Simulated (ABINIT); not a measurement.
A run of ABINIT 10.8.3 (patched build) is set up as follows.

run.abi

```
# Pseudopotentials
pp_dirpath "./"
pseudos "Ta.GGA_PBE-JTH.xml, S.GGA_PBE-JTH.xml"

# Structure
structure "poscar:POSCAR"
natom 2

# Plane-wave basis
ecut 20.0
pawecutdg 40.0
pawxcdev 0

# k points
kptopt 1
ngkpt 9 9 8
nshiftk 1
shiftk 0.0 0.0 0.0

# Exchange and correlation
ixc 11

# Bands and occupations
nband 14
occopt 3
tsmear 0.00183747

# SCF cycle
nstep 100
tolvrs 1.0e-9

# Output
iomode 3
prtwf 0
prtden 0
prteig 0
prtebands 0
enunit 1
```

The input POSCAR:

```
TaS
1.0
    3.2808899246      0.0000000000      0.0000000000
   -1.6404449623      2.8413340218      0.0000000000
    0.0000000000      0.0000000000      3.3327070000
Ta S
1 1
Direct
    0.6666666667      0.3333333333      0.0000000000  Ta
    0.0000000000      0.0000000000      0.5000000000  S
```

Potentials or basis: JTH PAW PBE v2.0.

Command:

```sh
$ abinit run.abi > log 2>&1
```

Task: Estimate the pressure.

Result: -0.8 GPa.

Task: What does it give for the band gap on the k mesh?

Result: None (metal or under the smearing width).

Stress tensor (GPa, compression positive):
```
-1.03  0.00  0.00
 0.00 -1.03  0.00
 0.00  0.00 -0.33
```

The run has no spin-orbit coupling, so splittings on Ta are missing.

The PBE single point behind this (2 atoms in its input) took 26 s on one thread of Arm Neoverse V1. The host was shared with other jobs.
